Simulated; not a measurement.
# AlCu3: a shear that moves c along a

A series on AlCu3: a shear that moves c along a, +0 to +9 %; the cell is held and the atoms relax. Wanted: energy, stress and any gap along the series.

Method: DFT PBEsol, scalar-relativistic, plane waves, PAW.

2 further runs of the same task are left out: 2 set aside as unsound or not needed.

### 1 The structure to begin with

It takes space group Fm-3m (No. 225, cubic). Conventional cell: a = 5.767 Å, b = 5.767 Å, c = 5.767 Å, α = 90.00°, β = 90.00°, γ = 90.00°. Al (site symmetry m-3m) is surrounded by 8 Cu at 2.50 Å. Around Cu (site symmetry m-3m) lie 8 Cu at 2.50 Å. Around Cu (site symmetry -43m) lie 4 Al at 2.50 Å and 4 Cu at 2.50 Å.

As a file:

```
Al Cu
1.0
     0.00000    2.88347    2.88347
     2.88347    0.00000    2.88347
     2.88347    2.88347    0.00000
Al Cu
1 3
Direct
  0.00000 0.00000 0.00000
  0.50000 0.50000 0.50000
  0.25000 0.25000 0.25000
  0.75000 0.75000 0.75000
```

It goes back to an entry of the Materials Project, which need not be the stable form.

This cell was relaxed beforehand with the same method: volume 11.99 Å³/atom, gap on the mesh none (metal).

### 2 Reference cell for the strains

File input.yaml:

```yaml
crystal:
  lattice:
    - [0.0, 2.8834704668, 2.8834704668]
    - [2.8834704668, 0.0, 2.8834704668]
    - [2.8834704668, 2.8834704668, 0.0]
  atoms:
    - { symbol: Al, position: [0.0, 0.0, 0.0] }
    - { symbol: Cu, position: [0.5, 0.5, 0.5] }
    - { symbol: Cu, position: [0.25, 0.25, 0.25] }
    - { symbol: Cu, position: [0.75, 0.75, 0.75] }
basis:
  ecutwfc: 420
kpoints:
  mp_grid: { grid: [16, 16, 16] }
hamiltonian:
  xc: pbesol
scf:
  occupations: { method: gaussian, width: 0.1 }
output:
  forces: true
  stress: true
  eigenvalues: true
```

On the command line:

```
> dft run input.yaml --threads 1 --pin off --max-ram 2560MiB --backend cpu --events-out ev --progress --plain --runs-dir out
```

The program printed (excerpt; [...] marks lines left out):

```text
Warning: RAYON_NUM_THREADS=1 ignored (pool sized by the plan → 1); use --threads N
[...]
Pseudopotentials: kind: paw
Pseudopotential: Al, paw, valence charge 3, recommended cutoff 420 eV (normal), Al.paw
Pseudopotential: Cu, paw, valence charge 19, recommended cutoff 420 eV (normal), Cu.paw
Functional definition: PBEsol
[...]
Crystal: 4 atoms, lattice volume = 47.949 Å³
Basis set: ecut = 420 eV, 941 PW (Γ), exchange–correlation on 60×60×60 points (8 copies of the dense FFT grid, shifted against one another)
Bands: 36, of which v1, the nominal top of the filled ones, is band 30 counted from 1 (29 counted from 0)
Symmetry: 48 space group operations
Space group: Fm-3m (ITA 225), of the structure as read, at distance tolerance 3.6e-5 Å
k-points: 145 of 4096
[...]
SCF iter   1: F=—  HF=-20291.591841 eV  |F-HF|=—  |Δ(HF+E_count)|=         —  Δρ=1.34e-2  dr2=4.29e-2  ethr=1.77e-3  ⟨swp⟩=5.2  Hψ=18055  notcnv=0  defer=10
[...]
SCF iter   7: F=-20291.581112 eV  HF=-20291.581112 eV  |F-HF|=1.05e-7  |Δ(HF+E_count)|=   2.81e-7  Δρ=1.19e-5  dr2=9.92e-8  ethr=1.67e-10  ⟨swp⟩=6.2  Hψ=23558  notcnv=0
[...]
SCF converged after 7 iterations
Free energy (F): -20291.581112 eV
[...]
E sigma→0 (E₀):  -20291.578297 eV
Entropy (-TS):   -0.005631 eV (-1.408 meV/atom)
Fermi energy:    15.385912 eV
[...]
--- Forces (eV/Å), atoms counted from 1 ---
  atom   1  Al    -0.00000000    -0.00000000     0.00000000
  atom   2  Cu     0.00000000    -0.00000000     0.00000000
  atom   3  Cu     0.00000000    -0.00000000    -0.00000000
  atom   4  Cu     0.00000000     0.00000000     0.00000000
[...]
--- Stress (GPa, compression-positive) ---
        0.020370       0.000000       0.000000
       -0.000000       0.020370      -0.000000
       -0.000000      -0.000000       0.020370
  P = ⅓ Tr σ = 0.0204 GPa (0.204 kbar)
--- Band table (eV; the first three rows and the last of 145) ---
[...]
```

It took 10 s on 1 thread of Arm Neoverse V2, shared host; peak memory 0.45 GiB.

This 4-atom setting of the relaxed crystal is the reference for all strained cells.

### 3 Strain +1.5 %

Changes to input.yaml since step 2:

```diff
@@ -4,3 +4,3 @@
     - [2.8834704668, 0.0, 2.8834704668]
-    - [2.8834704668, 2.8834704668, 0.0]
+    - [2.8834704668, 2.9187856234, 0.0353151567]
   atoms:
@@ -22 +22,5 @@
   eigenvalues: true
+relax:
+  adjacent_minimum: "off"
+  f_tol: 0.008
+  max_steps: 40
```

On the command line:

```
> dft run input.yaml --threads 1 --pin off --max-ram 2560MiB --backend cpu --events-out ev --progress --plain --runs-dir out
```

The program printed (excerpt; [...] marks lines left out):

```text
Warning: output.stress: scf.convergence.dr2_threshold = 6.4e-8 eV (the default of a walk held to its f_tol) is looser than the 4e-10 eV advised for a printed stress (1e-10 eV for each atom of the cell: 4). What an SCF threshold leaves in a stress goes as its square root, and in the free [...]
Warning: RAYON_NUM_THREADS=1 ignored (pool sized by the plan → 1); use --threads N
[...]
Pseudopotentials: kind: paw
Pseudopotential: Al, paw, valence charge 3, recommended cutoff 420 eV (normal), Al.paw
Pseudopotential: Cu, paw, valence charge 19, recommended cutoff 420 eV (normal), Cu.paw
Functional definition: PBEsol
[...]
Crystal: 4 atoms, lattice volume = 47.949 Å³
Basis set: ecut = 420 eV, 941 PW (Γ), exchange–correlation on 60×60×60 points (8 copies of the dense FFT grid, shifted against one another)
Bands: 36, of which v1, the nominal top of the filled ones, is band 30 counted from 1 (29 counted from 0)
Symmetry: 2 space group operations
Space group: P-1 (ITA 2), of the structure as read, at distance tolerance 3.6e-5 Å
k-points: 2052 of 4096
[...]
SCF converged after 6 iterations
Free energy (F): -20291.579828 eV
[...]
E sigma→0 (E₀):  -20291.577131 eV
Entropy (-TS):   -0.005395 eV (-1.349 meV/atom)
Fermi energy:    15.389506 eV
[...]
--- Forces (eV/Å), atoms counted from 1 ---
  atom   1  Al     0.00000000     0.00000000     0.00000000
  atom   2  Cu     0.00000000     0.00000000     0.00000000
  atom   3  Cu    -0.00030663     0.00011278     0.00039890
  atom   4  Cu     0.00030663    -0.00011278    -0.00039890
[...]
--- Stress (GPa, compression-positive) ---
        0.056906      -0.731356      -0.698448
       -0.731356       0.018008       0.027203
       -0.698448       0.027203       0.020254
  P = ⅓ Tr σ = 0.0317 GPa (0.317 kbar)
--- Band table (eV; the first three rows and the last of 2052) ---
[...]
--- Relaxed structure (2 steps of the walk, 2 accepted, 0 SCFs on fresh bases) ---
  F+E_penalty+E_count = -20291.57982815 eV   max|allowed force component| = 3.989e-4 eV/Å
  atoms:
    - { symbol: Al, position: [0.0, 0.0, 0.0] }
    - { symbol: Cu, position: [0.5000000000000002, 0.5, 0.5000000000000002] }
    - { symbol: Cu, position: [0.2500000000000001, 0.25, 0.2500000000000001] }
    - { symbol: Cu, position: [0.75, 0.7500000000000001, 0.75] }
```

Wall time 5.2 min (1 thread of Arm Neoverse V2, shared host); peak memory 2.3 GiB.

Relaxation path:

```
step  E - E(step 1) (eV/cell)  largest force component (eV/Å)
   1                   0.0000                          0.0004
   2                   0.0000                          0.0004
```

Step 1 is the start.

The cell is held at each strain. Atoms start from the nearest strain of the same sign that is done.

### 4 Strain +3.0 %

Changes to input.yaml since step 3:

```diff
@@ -4,3 +4,3 @@
     - [2.8834704668, 0.0, 2.8834704668]
-    - [2.8834704668, 2.9187856234, 0.0353151567]
+    - [2.8834704668, 2.9541007801, 0.0706303133]
   atoms:
```

On the command line:

```
> dft run input.yaml --threads 1 --pin off --max-ram 2560MiB --backend cpu --events-out ev --progress --plain --runs-dir out
```

The program printed (excerpt; [...] marks lines left out):

```text
Warning: output.stress: scf.convergence.dr2_threshold = 6.4e-8 eV (the default of a walk held to its f_tol) is looser than the 4e-10 eV advised for a printed stress (1e-10 eV for each atom of the cell: 4). What an SCF threshold leaves in a stress goes as its square root, and in the free [...]
Warning: RAYON_NUM_THREADS=1 ignored (pool sized by the plan → 1); use --threads N
[...]
Pseudopotentials: kind: paw
Pseudopotential: Al, paw, valence charge 3, recommended cutoff 420 eV (normal), Al.paw
Pseudopotential: Cu, paw, valence charge 19, recommended cutoff 420 eV (normal), Cu.paw
Functional definition: PBEsol
[...]
Crystal: 4 atoms, lattice volume = 47.949 Å³
Basis set: ecut = 420 eV, 933 PW (Γ), exchange–correlation on 60×60×60 points (8 copies of the dense FFT grid, shifted against one another)
Bands: 36, of which v1, the nominal top of the filled ones, is band 30 counted from 1 (29 counted from 0)
Symmetry: 2 space group operations
Space group: P-1 (ITA 2), of the structure as read, at distance tolerance 3.6e-5 Å
k-points: 2052 of 4096
[...]
SCF converged after 6 iterations
Free energy (F): -20291.575760 eV
[...]
E sigma→0 (E₀):  -20291.573135 eV
Entropy (-TS):   -0.005249 eV (-1.312 meV/atom)
Fermi energy:    15.396615 eV
[...]
--- Forces (eV/Å), atoms counted from 1 ---
  atom   1  Al     0.00000000     0.00000000     0.00000000
  atom   2  Cu     0.00000000     0.00000000     0.00000000
  atom   3  Cu    -0.00110956    -0.00018405     0.00094619
  atom   4  Cu     0.00110956     0.00018405    -0.00094619
[...]
--- Stress (GPa, compression-positive) ---
        0.139127      -1.488782      -1.387352
       -1.488782      -0.034906       0.104977
       -1.387352       0.104977       0.098102
  P = ⅓ Tr σ = 0.0674 GPa (0.674 kbar)
--- Band table (eV; the first three rows and the last of 2052) ---
[...]
--- Relaxed structure (2 steps of the walk, 2 accepted, 0 SCFs on fresh bases) ---
  F+E_penalty+E_count = -20291.57575955 eV   max|allowed force component| = 1.110e-3 eV/Å
  atoms:
    - { symbol: Al, position: [0.0, 0.0, 0.0] }
    - { symbol: Cu, position: [0.5, 0.5, 0.5] }
    - { symbol: Cu, position: [0.25, 0.25, 0.25] }
    - { symbol: Cu, position: [0.7500000000000001, 0.75, 0.7499999999999999] }
```

Wall time 5.4 min (1 thread of Arm Neoverse V2, shared host); peak memory 2.3 GiB.

The steps of the relaxation:

| step | E - E(step 1) (eV/cell) | largest force component (eV/Å) |
| --- | --- | --- |
| 1 | 0.0000 | 0.0011 |
| 2 | 0.0000 | 0.0011 |

Step 1 is the start.

### 5 Strain +4.5 %

Changes to input.yaml since step 4:

```diff
@@ -4,3 +4,3 @@
     - [2.8834704668, 0.0, 2.8834704668]
-    - [2.8834704668, 2.9541007801, 0.0706303133]
+    - [2.8834704668, 2.9894159368, 0.10594547]
   atoms:
```

On the command line:

```
> dft run input.yaml --threads 1 --pin off --max-ram 2560MiB --backend cpu --events-out ev --progress --plain --runs-dir out
```

The program printed (excerpt; [...] marks lines left out):

```text
Warning: output.stress: scf.convergence.dr2_threshold = 6.4e-8 eV (the default of a walk held to its f_tol) is looser than the 4e-10 eV advised for a printed stress (1e-10 eV for each atom of the cell: 4). What an SCF threshold leaves in a stress goes as its square root, and in the free [...]
Warning: RAYON_NUM_THREADS=1 ignored (pool sized by the plan → 1); use --threads N
[...]
Pseudopotentials: kind: paw
Pseudopotential: Al, paw, valence charge 3, recommended cutoff 420 eV (normal), Al.paw
Pseudopotential: Cu, paw, valence charge 19, recommended cutoff 420 eV (normal), Cu.paw
Functional definition: PBEsol
[...]
Crystal: 4 atoms, lattice volume = 47.949 Å³
Basis set: ecut = 420 eV, 927 PW (Γ), exchange–correlation on 60×60×60 points (8 copies of the dense FFT grid, shifted against one another)
Bands: 36, of which v1, the nominal top of the filled ones, is band 30 counted from 1 (29 counted from 0)
Symmetry: 2 space group operations
Space group: P-1 (ITA 2), of the structure as read, at distance tolerance 3.6e-5 Å
k-points: 2052 of 4096
[...]
SCF converged after 6 iterations
Free energy (F): -20291.568839 eV
[...]
E sigma→0 (E₀):  -20291.566231 eV
Entropy (-TS):   -0.005215 eV (-1.304 meV/atom)
Fermi energy:    15.399825 eV
[...]
--- Forces (eV/Å), atoms counted from 1 ---
  atom   1  Al     0.00000000     0.00000000     0.00000000
  atom   2  Cu     0.00000000     0.00000000     0.00000000
  atom   3  Cu    -0.00207267    -0.00075259     0.00160745
  atom   4  Cu     0.00207267     0.00075259    -0.00160745
[...]
--- Stress (GPa, compression-positive) ---
        0.170911      -2.265313      -2.080691
       -2.265313       0.016331       0.222254
       -2.080691       0.222254       0.209713
  P = ⅓ Tr σ = 0.1323 GPa (1.323 kbar)
--- Band table (eV; the first three rows and the last of 2052) ---
[...]
--- Relaxed structure (2 steps of the walk, 2 accepted, 0 SCFs on fresh bases) ---
  F+E_penalty+E_count = -20291.56883902 eV   max|allowed force component| = 2.073e-3 eV/Å
  atoms:
    - { symbol: Al, position: [0.0, 0.0, 0.0] }
    - { symbol: Cu, position: [0.5, 0.5, 0.5] }
    - { symbol: Cu, position: [0.25, 0.25, 0.25] }
    - { symbol: Cu, position: [0.75, 0.7500000000000001, 0.75] }
```

It took 5.8 min on 1 thread of Arm Neoverse V2, shared host; peak memory 2.3 GiB.

Relaxation path:

```
step  energy from step 1 (eV/cell)  largest force component (eV/Å)
   1                        0.0000                          0.0021
   2                        0.0000                          0.0021
```

Step 1 is the start.

### 6 The cell strained by +6.0 %

Changes to input.yaml since step 5:

```diff
@@ -4,3 +4,3 @@
     - [2.8834704668, 0.0, 2.8834704668]
-    - [2.8834704668, 2.9894159368, 0.10594547]
+    - [2.8834704668, 3.0247310934, 0.1412606266]
   atoms:
@@ -22,2 +22,6 @@
   eigenvalues: true
+  write_density: true
+  write_potential: true
+  elf: true
+  volumetric_format: npy
 relax:
```

On the command line:

```
> dft run input.yaml --threads 1 --pin off --max-ram 2560MiB --backend cpu --events-out ev --progress --plain --runs-dir out
```

The program printed:

```text
Warning: output.stress: scf.convergence.dr2_threshold = 6.4e-8 eV (the default of a walk held to its f_tol) is looser than the 4e-10 eV advised for a printed stress (1e-10 eV for each atom of the cell: 4). What an SCF threshold leaves in a stress goes as its square root, and in the free energy as the threshold itself, and one threshold admits the most on a small cell: of the crystals measured, under no hybrid functional and no lock of the moments, on runs that ended without the residual-converged pass, on stresses that held no estimate of that error, the worst erred by over 100 MPa in a component at 1e-7 eV an atom and by under 5 at 1e-10. Every solve of this run answers to scf.convergence.dr2_threshold, and the tensor of one is reported: a single SCF on the reported geometry and on this run's grids (its basis.xc_grid and basis.ecutrho_ratio typed), with scf.convergence.dr2_threshold at 4e-10 eV or tighter, prints it and tightens no other solve. Else set scf.convergence.dr2_threshold to 4e-10 eV or tighter. The threshold is an SCF's pass mark: one that does not reach it within its budget of iterations ends unconverged, or closes short of it on a stop that the run arms, and scf.convergence.dr2_threshold's page says what that costs each kind of run
Warning: RAYON_NUM_THREADS=1 ignored (pool sized by the plan → 1); use --threads N
Engine: dft, aarch64-unknown-linux-gnu
Pseudopotentials: kind: paw
Pseudopotential: Al, paw, valence charge 3, recommended cutoff 420 eV (normal), Al.paw
Pseudopotential: Cu, paw, valence charge 19, recommended cutoff 420 eV (normal), Cu.paw
Functional definition: PBEsol
  exchange = pbesol_x
  correlation = pbesol_c
Crystal: 4 atoms, lattice volume = 47.949 Å³
Basis set: ecut = 420 eV, 925 PW (Γ), exchange–correlation on 60×60×60 points (8 copies of the dense FFT grid, shifted against one another)
Bands: 36, of which v1, the nominal top of the filled ones, is band 30 counted from 1 (29 counted from 0)
Symmetry: 2 space group operations
Space group: P-1 (ITA 2), of the structure as read, at distance tolerance 3.6e-5 Å
k-points: 2052 of 4096
Non-local potential: Al, projectors of the file, l = 0: 2, l = 1: 2, l = 2: 1
Non-local potential: Cu, projectors of the file, l = 0: 3, l = 1: 2, l = 2: 3, l = 3: 1
PAW form: soft (Blöchl's): semilocal exchange-correlation on the pseudo side does not see the compensation charge
PAW frozen core: Al, regenerated for the run's functional, and the local potential with it (the file was generated under x = pbe(κ = 0.804, μ = 0.2195149727645171), c = pbe(β = 0.06672455060314922))
PAW frozen core: Cu, regenerated for the run's functional, and the local potential with it (the file was generated under x = pbe(κ = 0.804, μ = 0.2195149727645171), c = pbe(β = 0.06672455060314922))
PAW one-centre angular grid: Al, 110 points (default); XC on 64 Gauss nodes
PAW one-centre angular grid: Cu, 590 points (default); XC on 64 Gauss nodes
Initial density: superposition of atomic densities (neutral atoms: chi_scale 0, normalization atom), corrected by the library's trained network
Initial wavefunctions: pseudopotential atomic-orbital guess
Functional: x = pbesol(κ = 0.804, μ = 0.12345679012345678), c = pbesol(β = 0.046)
SCF iter   1: F=—  HF=-20291.569841 eV  |F-HF|=—  |Δ(HF+E_count)|=         —  Δρ=1.34e-2  dr2=4.30e-2  ethr=1.77e-3  ⟨swp⟩=5.2  Hψ=253755  notcnv=0  defer=283
preconditioner: auto → Kerker (q_TF=auto, 2.832 Å⁻¹)  [metal: Δε(μ)=0.003 eV  Ē_g=8.879 eV  σ=0.100 eV  W_gap=0.02  n_scr=14 (ndim 8)  ℏωp=32.2 eV  f_vac=0.000  D(μ)=1.06/eV (n_scr^D=8)]
SCF iter   2: F=—  HF=-20291.559807 eV  |F-HF|=—  |Δ(HF+E_count)|=   1.00e-2  Δρ=9.77e-4  dr2=5.15e-4  ethr=7.17e-5  ⟨swp⟩=2.0  Hψ=133445  notcnv=0  defer=2543
SCF iter   3: F=—  HF=-20291.559310 eV  |F-HF|=—  |Δ(HF+E_count)|=   4.97e-4  Δρ=1.40e-3  dr2=6.07e-4  ethr=8.58e-7  ⟨swp⟩=2.0  Hψ=126714  notcnv=0  defer=2543
SCF iter   4: F=—  HF=-20291.559102 eV  |F-HF|=—  |Δ(HF+E_count)|=   2.08e-4  Δρ=3.18e-4  dr2=4.99e-5  ethr=8.58e-7  ⟨swp⟩=2.5  Hψ=102156  notcnv=0  defer=2543
SCF iter   5: F=—  HF=-20291.559092 eV  |F-HF|=—  |Δ(HF+E_count)|=   9.94e-6  Δρ=2.34e-4  dr2=2.67e-5  ethr=8.32e-8  ⟨swp⟩=2.0  Hψ=114364  notcnv=0  defer=2543
SCF iter   6: F=—  HF=-20291.559085 eV  |F-HF|=—  |Δ(HF+E_count)|=   7.14e-6  Δρ=5.52e-5  dr2=1.89e-6  ethr=4.45e-8  ⟨swp⟩=2.5  Hψ=109661  notcnv=0  defer=2543
SCF iter   7: F=-20291.559085 eV  HF=-20291.559086 eV  |F-HF|=1.12e-7  |Δ(HF+E_count)|=   1.97e-7  Δρ=1.18e-5  dr2=1.08e-7  ethr=2.67e-9  ⟨swp⟩=11.2  Hψ=643969  notcnv=0
SCF 1 converged in 7 iterations: F = -20291.559085 eV  dr2 = 1.08e-7
  Residual-converged pass: ⟨swp⟩=1.0  Hψ=82080  notcnv=0  max |occ|·‖R‖ = 7.0e-9 eV (tolerance 1.0e-8 eV)  dr2=1.08e-7  dr2_onsite=1.04e-7  max |Δocc| = 1.6e-10
relax step   1: F+E_penalty+E_count = -20291.55908539 eV  Δ(F+E_penalty+E_count) = +0.000e0 eV  max|allowed force component| = 2.881e-3 eV/Å  Δτ_max = 0.0000 Å  (7 SCF iters, dr2 threshold 1.60e-6 eV, accepted)
Initial density: handed on by an earlier stage of this run
Initial wavefunctions: those handed on with the density
iter 1 solved again at ethr=1.91e-10 eV; its pass at ethr=3.10e-3 eV (dr2=1.15e-7 eV) is discarded
SCF iter   1: F=—  HF=-20291.559086 eV  |F-HF|=—  |Δ(HF+E_count)|=         —  Δρ=1.21e-5  dr2=1.15e-7  ethr=1.91e-10  ⟨swp⟩=1.0  Hψ=197522  notcnv=0
preconditioner: auto → Kerker (q_TF=auto, 2.832 Å⁻¹)  [metal: Δε(μ)=0.000 eV  Ē_g=8.931 eV  σ=0.100 eV  W_gap=0.00  n_scr=14 (ndim 8)  ℏωp=32.2 eV  f_vac=0.000  D(μ)=1.05/eV (n_scr^D=8)]
iter 2 did not close the SCF: its close was put off for the readings that it lacked (scf_convergence_deferred on its scf_iter line)
SCF iter   2: F=-20291.559085 eV  HF=-20291.559085 eV  |F-HF|=3.34e-8  |Δ(HF+E_count)|=   5.92e-7  Δρ=1.17e-5  dr2=6.19e-8  ethr=1.91e-10  ⟨swp⟩=2.2  Hψ=107092  notcnv=0
iter 3 did not close the SCF: its close was put off for the readings that it lacked (scf_convergence_deferred on its scf_iter line)
SCF iter   3: F=-20291.559085 eV  HF=-20291.559085 eV  |F-HF|=1.90e-8  |Δ(HF+E_count)|=   1.10e-8  Δρ=4.60e-6  dr2=1.65e-8  ethr=1.03e-10  ⟨swp⟩=2.3  Hψ=101987  notcnv=0
iter 4 did not close the SCF: its close was put off for the readings that it lacked (scf_convergence_deferred on its scf_iter line)
SCF iter   4: F=-20291.559085 eV  HF=-20291.559085 eV  |F-HF|=5.24e-10  |Δ(HF+E_count)|=   9.98e-9  Δρ=1.25e-6  dr2=9.17e-10  ethr=2.75e-11  ⟨swp⟩=2.0  Hψ=108023  notcnv=0
iter 5 did not close the SCF: its close was put off for the readings that it lacked (scf_convergence_deferred on its scf_iter line)
SCF iter   5: F=-20291.559085 eV  HF=-20291.559085 eV  |F-HF|=8.26e-10  |Δ(HF+E_count)|=  7.28e-11  Δρ=1.39e-6  dr2=8.61e-10  ethr=1.53e-12  ⟨swp⟩=2.0  Hψ=126648  notcnv=0
```

It took 5.7 min on 1 thread of Arm Neoverse V2, shared host.

It was stopped at the time limit.

(Part 1 of 2 ends here.)
